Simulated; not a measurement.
**Nb3B2: properties of a relaxed candidate**

Aim: for this structure of Nb3B2, see whether it has a gap, which orbitals make up the states near it and how charge is shared, tighten the relaxation and test it by its phonons.

Method: DFT PBE, scalar-relativistic, plane waves, PAW.

## 1. Starting point

Symmetry: P4/mbm, No. 127, tetragonal system. The conventional cell has a = 6.216 Å, b = 6.216 Å, c = 3.300 Å, α = 90.00°, β = 90.00°, γ = 90.00°. Nb (site symmetry 4/m) has 4 B at 2.54 Å and 8 Nb at 2.82 Å as nearest neighbours. Around Nb (site symmetry m2m) lie 6 B at 2.46 to 2.52 Å and 4 Nb at 2.82 Å. B (site symmetry m2m) is surrounded by 1 B at 1.85 Å and 8 Nb at 2.46 to 2.54 Å.

Structure file:

```cif
data_structure
_symmetry_space_group_name_H-M 'P4/mbm'
_symmetry_Int_Tables_number 127
_cell_length_a 6.2159
_cell_length_b 6.2159
_cell_length_c 3.2997
_cell_angle_alpha 90.000
_cell_angle_beta 90.000
_cell_angle_gamma 90.000
_cell_volume 127.49
loop_
_atom_site_label
_atom_site_type_symbol
_atom_site_symmetry_multiplicity
_atom_site_Wyckoff_symbol
_atom_site_fract_x
_atom_site_fract_y
_atom_site_fract_z
_atom_site_occupancy
Nb1 Nb 2 a 0.00000 0.00000 0.00000 1
Nb2 Nb 4 h 0.82170 0.32170 0.50000 1
B1 B 4 g 0.60539 0.10539 0.00000 1
```

At a tolerance of 0.05 Å it has space group P4/mbm (No. 127); it has 12.75 Å³/atom, an uncorrected energy of -0.66 eV/atom over the elements.

## 2. Static run: bands, density of states and charges

input.yaml reads:

```yaml
crystal:
  lattice:
    - [6.2159435845, 0.0, 0.0]
    - [0.0, 6.2159435845, 0.0]
    - [0.0, 0.0, 3.2997309163]
  atoms:
    - { symbol: Nb, position: [0.0, 0.0, 0.0] }
    - { symbol: Nb, position: [0.5, 0.5, 0.0] }
    - { symbol: Nb, position: [0.8216991158, 0.3216991158, 0.5] }
    - { symbol: Nb, position: [0.6783008842, 0.8216991158, 0.5] }
    - { symbol: Nb, position: [0.3216991158, 0.1783008842, 0.5] }
    - { symbol: Nb, position: [0.1783008842, 0.6783008842, 0.5] }
    - { symbol: B, position: [0.6053866687, 0.1053866687, 0.0] }
    - { symbol: B, position: [0.8946133313, 0.6053866687, 0.0] }
    - { symbol: B, position: [0.1053866687, 0.3946133313, 0.0] }
    - { symbol: B, position: [0.3946133313, 0.8946133313, 0.0] }
basis:
  ecutwfc: 420
kpoints:
  mp_grid: { grid: [6, 6, 12] }
  band_path:
    path:
      - [[0.0, 0.0, 0.0], [0.0, 0.5, 0.0], [0.5, 0.5, 0.0], [0.0, 0.0, 0.0], [0.0, 0.0, 0.5], [0.0, 0.5, 0.5], [0.5, 0.5, 0.5], [0.0, 0.0, 0.5]]
      - [[0.0, 0.5, 0.0], [0.0, 0.5, 0.5]]
      - [[0.5, 0.5, 0.0], [0.5, 0.5, 0.5]]
    npoints: 14
hamiltonian:
  xc: pbe
scf:
  occupations: { method: gaussian, width: 0.1 }
  n_extra_bands: 25
output:
  forces: true
  stress: true
  eigenvalues: true
  populations: true
  dos: { projected: true, de: 0.02, nscf_kmesh: { grid: [8, 8, 15] } }
  bader: true
```

On the command line:

```
> dft run input.yaml --threads 1 --pin off --max-ram 2560MiB --backend cpu --events-out ev --progress --plain --runs-dir out
```

The log of the run:

```text
Warning: RAYON_NUM_THREADS=1 ignored (pool sized by the plan → 1); use --threads N
scf.n_extra_bands = 25 over 45 filled bands (N_el = 90.0): the run solves 70 bands
Engine: dft, x86_64-unknown-linux-gnu
Pseudopotentials: kind: paw
Pseudopotential: Nb, paw, valence charge 13, recommended cutoff 420 eV (normal), Nb.paw
Pseudopotential: B, paw, valence charge 3, recommended cutoff 420 eV (normal), B.paw
Functional definition: PBE
  parameter kappa = 0.804
  parameter beta = 0.06672455060314922
  exchange = pbe_x(kappa = kappa, mu = beta*pi^2/3)
  correlation = pbe_c(beta = beta)
Crystal: 10 atoms, lattice volume = 127.495 Å³
Basis set: ecut = 420 eV, 2519 PW (Γ), exchange–correlation on 90×90×48 points (8 copies of the dense FFT grid, shifted against one another)
Bands: 70, of which v1, the nominal top of the filled ones, is band 45 counted from 1 (44 counted from 0)
Symmetry: 16 space group operations
Space group: P4/mbm (ITA 127), of the structure as read, at distance tolerance 5.0e-5 Å
k-points: 70 of 432
Non-local potential: Nb, projectors of the file, l = 0: 3, l = 1: 2, l = 2: 2, l = 3: 1
Non-local potential: B, projectors of the file, l = 0: 2, l = 1: 2, l = 2: 1
PAW form: soft (Blöchl's): semilocal exchange-correlation on the pseudo side does not see the compensation charge
PAW one-centre angular grid: Nb, 590 points (default); XC on 64 Gauss nodes
PAW one-centre angular grid: B, 110 points (default); XC on 64 Gauss nodes
Initial density: superposition of atomic densities (neutral atoms: chi_scale 0, normalization atom), corrected by the library's trained network
Initial wavefunctions: pseudopotential atomic-orbital guess
Functional: x = pbe(κ = 0.804, μ = 0.2195149727645171), c = pbe(β = 0.06672455060314922)
SCF iter   1: F=—  HF=-27943.966052 eV  |F-HF|=—  |Δ(HF+E_count)|=         —  Δρ=3.82e-3  dr2=2.58e-2  ethr=1.77e-3  ⟨swp⟩=5.1  Hψ=18767  notcnv=0  defer=496
preconditioner: auto → Kerker (q_TF=auto, 2.574 Å⁻¹)  [metal: Δε(μ)=0.013 eV  Ē_g=7.755 eV  σ=0.100 eV  W_gap=0.07  n_scr=38 (ndim 8)  ℏωp=21.3 eV  f_vac=0.000  D(μ)=3.55/eV (n_scr^D=22)]
SCF iter   2: F=—  HF=-27943.961517 eV  |F-HF|=—  |Δ(HF+E_count)|=   4.53e-3  Δρ=2.32e-3  dr2=1.04e-2  ethr=2.86e-5  ⟨swp⟩=1.0  Hψ=5673  notcnv=0  defer=631
SCF iter   3: F=—  HF=-27943.959426 eV  |F-HF|=—  |Δ(HF+E_count)|=   2.09e-3  Δρ=2.14e-4  dr2=5.49e-5  ethr=1.16e-5  ⟨swp⟩=2.0  Hψ=4989  notcnv=0  defer=631
SCF iter   4: F=—  HF=-27943.959409 eV  |F-HF|=—  |Δ(HF+E_count)|=   1.74e-5  Δρ=4.80e-5  dr2=3.05e-6  ethr=6.10e-8  ⟨swp⟩=2.1  Hψ=5218  notcnv=0  defer=631
iter 5 did not close the SCF: its close was put off for the readings that it lacked (scf_convergence_deferred on its scf_iter line)
SCF iter   5: F=-27943.959408 eV  HF=-27943.959408 eV  |F-HF|=2.55e-8  |Δ(HF+E_count)|=   6.56e-7  Δρ=7.91e-6  dr2=6.90e-8  ethr=3.38e-9  ⟨swp⟩=2.6  Hψ=5958  notcnv=0  defer=631
SCF iter   6: F=-27943.959408 eV  HF=-27943.959408 eV  |F-HF|=3.06e-10  |Δ(HF+E_count)|=   1.12e-8  Δρ=1.51e-6  dr2=1.89e-9  ethr=7.66e-11  ⟨swp⟩=7.7  Hψ=20862  notcnv=0
SCF 1 converged in 6 iterations: F = -27943.959408 eV  dr2 = 1.89e-9
NSCF: frozen V_eff on 129 k-points
NSCF: frozen V_eff on 120 k-points
SCF converged after 6 iterations
Free energy (F): -27943.959408 eV
Harris-Foulkes:  -27943.959408 eV  (|F-HF|=3.06e-10)
Internal energy: -27943.942294 eV  (E = F + TS)
E sigma→0 (E₀):  -27943.950851 eV
Entropy (-TS):   -0.017114 eV (-1.711 meV/atom)
Fermi energy:    17.556680 eV
--- Per-component energies (eV) ---
  E_band       = -312.666210
  E_kinetic    = 2564.271387
  E_local      = -4234.729098  (includes V_loc(G=0)·N_el)
  E_nonlocal   = 756.918843
  E_hartree    = 1346.017775
  E_xc         = -1187.136966
  E_vxc        = -1437.656867  (∫ρ·V_xc dr)
  E_paw        = -18752.714459  (= ΣΔE_a)
  E_vpaw       = -653.506329  (= ΣTr[D̂ρ^β])
  E_aug_tail   = 0.000031  (compensation charges beyond the density's cutoff)
  E_ewald      = -8436.569806
  E_smearing   = -0.017114  (= −TS)
  E_closure    = 0.000000  (closes the sum)
  Σ components = -27943.959408   (vs F -27943.959408, Δ=0.00e0)
--- Forces (eV/Å), atoms counted from 1 ---
  atom   1  Nb    -0.00000000    -0.00000000     0.00000000
  atom   2  Nb     0.00000000     0.00000000    -0.00000000
  atom   3  Nb     0.00002073     0.00002073     0.00000000
  atom   4  Nb    -0.00002073     0.00002073    -0.00000000
  atom   5  Nb     0.00002073    -0.00002073     0.00000000
  atom   6  Nb    -0.00002073    -0.00002073    -0.00000000
  atom   7  B      0.00010028     0.00010028     0.00000000
  atom   8  B     -0.00010028     0.00010028     0.00000000
  atom   9  B      0.00010028    -0.00010028    -0.00000000
  atom  10  B     -0.00010028    -0.00010028    -0.00000000
  max |Σ_I F_I| component: 1.73e-17 eV/Å
--- Stress (GPa, compression-positive) ---
       -0.004863       0.000000      -0.000000
        0.000000      -0.004863       0.000000
       -0.000000       0.000000      -0.005591
  P = ⅓ Tr σ = -0.0051 GPa (-0.051 kbar)
--- Band table (eV; the first three rows and the last of 70) ---
  k-point 0: bands = ["-37.0549", "-36.9335", "-36.9335", "-36.9263", "-36.6617", "-36.5810", "-13.6204", "-13.6204", "-13.3747", "-13.2599", "-13.1570", "-13.0575", "-13.0552", "-13.0552", "-12.9654", "-12.9654", "-12.9551", "-12.8698", "-12.7261", "-12.7261", "-12.6497", "-12.3941", "-12.3013", "-12.3013", "7.3063", "8.9752", "11.4396", "11.4396", "12.7847", "13.0555", "14.1939", "14.3407", "14.3407", "14.3758", "14.5243", "14.8637", "15.3875", "15.3875", "15.5167", "16.1195", "16.5656", "16.5656", "16.7535", "17.1342", "17.9263", "18.1655", "18.2224", "18.2224", "19.5948", "19.8660", "19.8660", "19.8763", "20.2360", "20.2360", "20.2943", "21.0252", "21.1329", "21.4195", "21.5051", "21.5051", "21.5158", "22.3798", "22.3798", "23.9145", "24.7897", "24.7897", "25.0422", "25.0422", "26.0595", "26.1592"]
  k-point 1: bands = ["-37.0493", "-36.9321", "-36.9321", "-36.9249", "-36.6602", "-36.5842", "-13.6000", "-13.6000", "-13.3714", "-13.2722", "-13.2208", "-13.1231", "-13.1231", "-13.0537", "-12.9747", "-12.9549", "-12.9549", "-12.8677", "-12.6814", "-12.6814", "-12.5981", "-12.4224", "-12.3222", "-12.3222", "7.4089", "8.9554", "11.5132", "11.5132", "12.8205", "13.1358", "14.2543", "14.3487", "14.3487", "14.3643", "14.5908", "14.8670", "15.3400", "15.3400", "15.6101", "15.9248", "16.0126", "16.3566", "16.3566", "17.4993", "17.9113", "18.5162", "18.5162", "18.6038", "19.1963", "19.1963", "19.9571", "20.0943", "20.2868", "20.6885", "20.6885", "20.8807", "21.1660", "21.2857", "21.3872", "21.3872", "21.6203", "22.4710", "22.4710", "23.7587", "24.4448", "24.4448", "25.3523", "25.3523", "25.4939", "26.3957"]
  k-point 2: bands = ["-37.0334", "-36.9282", "-36.9282", "-36.9211", "-36.6563", "-36.5934", "-13.5411", "-13.5411", "-13.3623", "-13.3579", "-13.3008", "-13.2534", "-13.2534", "-13.0492", "-13.0279", "-12.9401", "-12.9401", "-12.8619", "-12.5994", "-12.5994", "-12.4979", "-12.4942", "-12.3832", "-12.3832", "7.7030", "8.8846", "11.7084", "11.7084", "12.9749", "13.2773", "14.3086", "14.3086", "14.3089", "14.4225", "14.5800", "14.7551", "15.2727", "15.2727", "15.3256", "15.8738", "16.0334", "16.0334", "16.0343", "16.8251", "18.4646", "18.4646", "18.7217", "19.0001", "19.0001", "19.4812", "20.1631", "20.3187", "20.3397", "20.3397", "20.3906", "20.8979", "21.1349", "21.2717", "21.7632", "21.7632", "21.9448", "22.7990", "22.7990", "23.3857", "23.9379", "23.9379", "25.1025", "26.2490", "26.2490", "26.2936"]
  k-point 69: bands = ["-36.9311", "-36.9311", "-36.9125", "-36.9125", "-36.6408", "-36.6408", "-13.6504", "-13.6504", "-13.5245", "-13.5245", "-13.2431", "-13.2431", "-13.1745", "-13.1745", "-12.9913", "-12.9913", "-12.9080", "-12.9080", "-12.8382", "-12.8382", "-12.4400", "-12.4400", "-12.4110", "-12.4110", "9.1610", "9.1610", "11.2685", "11.2685", "12.8147", "12.8147", "13.9860", "13.9860", "14.7105", "14.7105", "15.2507", "15.2507", "15.7233", "15.7233", "15.7831", "15.7831", "15.7939", "15.7939", "16.0332", "16.0332", "16.6361", "16.6361", "20.0336", "20.0336", "20.7092", "20.7092", "20.9467", "20.9467", "21.0370", "21.0370", "21.3896", "21.3896", "21.5830", "21.5830", "22.4593", "22.4593", "23.2161", "23.2161", "23.8331", "23.8331", "23.8846", "23.8846", "24.0946", "24.0946", "26.3761", "26.3761"]
--- Löwdin populations: 10 sites ---
  site symbol       q [e]
     0     Nb     12.6926
     1     Nb     12.6926
     2     Nb     12.5527
     3     Nb     12.5527
     4     Nb     12.5527
     5     Nb     12.5527
     6      B      3.5426
     7      B      3.5426
     8      B      3.5426
     9      B      3.5426
  spilling = 0.002598 (of n_electrons = 90.000000)
--- Bader charges: 10 sites ---
  site symbol  charge [e]  shift [e]
     0     Nb      0.5247     0.0003
     1     Nb      0.5247     0.0003
     2     Nb      0.9407     0.0006
     3     Nb      0.9407     0.0006
     4     Nb      0.9407     0.0006
     5     Nb      0.9407     0.0006
     6      B     -1.2031     0.0008
     7      B     -1.2032     0.0008
     8      B     -1.2030     0.0008
     9      B     -1.2030     0.0008
  estimated error of the sums over rays = 9.4e-4 e
```

Wall time 1.8 min (1 thread of Intel Xeon 6975P-C (Granite Rapids), shared host); peak memory 0.96 GiB.

By site:

```csv
atom,Löwdin electrons,Bader charge (e),Bader volume (Å³)
Nb1,12.69,+0.52,14.7
Nb2,12.69,+0.52,14.7
Nb3,12.55,+0.94,13.6
Nb4,12.55,+0.94,13.6
Nb5,12.55,+0.94,13.6
Nb6,12.55,+0.94,13.6
B7,3.54,-1.20,10.9
B8,3.54,-1.20,10.9
B9,3.54,-1.20,10.9
B10,3.54,-1.20,10.9
```

The Löwdin counts miss 0.23 of the 90 electrons, which the atomic orbitals do not span, so they are no charges.

From bands.tsv, the levels nearest the Fermi level at the path's corners, in eV from the Fermi level:

```
point  band 42  band 43  band 44  band 45  band 46  band 47  band 48  band 49
    Γ    -0.99    -0.80    -0.42     0.37     0.61     0.67     0.67     2.04
    X    -0.95    -0.59    -0.59     0.66     0.66     1.24     1.24     1.46
    M    -0.88    -0.54    -0.54    -0.27    -0.27     1.38     1.38     1.63
    Γ    -0.99    -0.80    -0.42     0.37     0.61     0.67     0.67     2.04
    Z    -0.49    -0.22    -0.16    -0.16     0.20     0.34     0.34     0.56
    R    -1.61    -1.05    -1.05     0.17     0.17     2.26     2.26     2.27
    A    -1.76    -1.52    -1.52    -0.92    -0.92     2.48     2.48     3.15
    Z    -0.49    -0.22    -0.16    -0.16     0.20     0.34     0.34     0.56
    X    -0.95    -0.59    -0.59     0.66     0.66     1.24     1.24     1.46
    R    -1.61    -1.05    -1.05     0.17     0.17     2.26     2.26     2.27
    M    -0.88    -0.54    -0.54    -0.27    -0.27     1.38     1.38     1.63
    A    -1.76    -1.52    -1.52    -0.92    -0.92     2.48     2.48     3.15
```

States per cell in windows of 1 eV, from dos.tsv and pdos.tsv (zero at the Fermi level):

```csv
from,to,total,Nb 4d,B 2p
-8,-7,0.00,0.00,0.00
-7,-6,2.80,1.07,0.50
-6,-5,1.78,0.72,0.44
-5,-4,3.44,1.42,1.32
-4,-3,5.88,3.25,1.95
-3,-2,10.40,6.46,3.19
-2,-1,8.74,6.85,1.41
-1,0,5.00,3.99,0.60
0,1,2.96,2.40,0.35
1,2,5.14,4.42,0.50
2,3,6.78,5.90,0.54
3,4,10.13,8.60,0.91
4,5,6.10,4.62,0.95
5,6,5.47,3.18,1.21
```

Below -8 eV lie 52 or so more states.

## 3. A run with other settings

input.yaml: that of step 2 with these lines changed.

```diff
@@ -19,9 +19,3 @@
 kpoints:
-  mp_grid: { grid: [6, 6, 12] }
-  band_path:
-    path:
-      - [[0.0, 0.0, 0.0], [0.0, 0.5, 0.0], [0.5, 0.5, 0.0], [0.0, 0.0, 0.0], [0.0, 0.0, 0.5], [0.0, 0.5, 0.5], [0.5, 0.5, 0.5], [0.0, 0.0, 0.5]]
-      - [[0.0, 0.5, 0.0], [0.0, 0.5, 0.5]]
-      - [[0.5, 0.5, 0.0], [0.5, 0.5, 0.5]]
-    npoints: 14
+  mp_grid: { grid: [6, 6, 12], kspacing: 0.3 }
 hamiltonian:
@@ -30,9 +24,6 @@
   occupations: { method: gaussian, width: 0.1 }
-  n_extra_bands: 25
+  max_iter: 100
 output:
   forces: true
+  eigenvalues: true
   stress: true
-  eigenvalues: true
-  populations: true
-  dos: { projected: true, de: 0.02, nscf_kmesh: { grid: [8, 8, 15] } }
-  bader: true
```

On the command line:

```
> dft run input.yaml --threads 1 --pin off --max-ram 2560MiB --backend cpu --events-out ev --progress --plain --runs-dir out
```

The log of the run:

```text
Error: invalid value for `kpoints.mp_grid.kspacing`: mutually exclusive with `grid` — set one or the other
```

Wall time 0.05 s (1 thread of Intel Xeon 6975P-C (Granite Rapids), shared host); peak memory 0.085 GiB.

## 4. What went wrong

Nothing was computed: the input was turned down at the start. Its message: «invalid value for `kpoints.mp_grid.kspacing`: mutually exclusive with `grid` — set one or the other»

In the input, kpoints.mp_grid.kspacing is 0.3. No mesh follows from the k-point block as it stands.

The cure: delete kpoints.mp_grid.kspacing.

(Continued in part 2 of 3.)
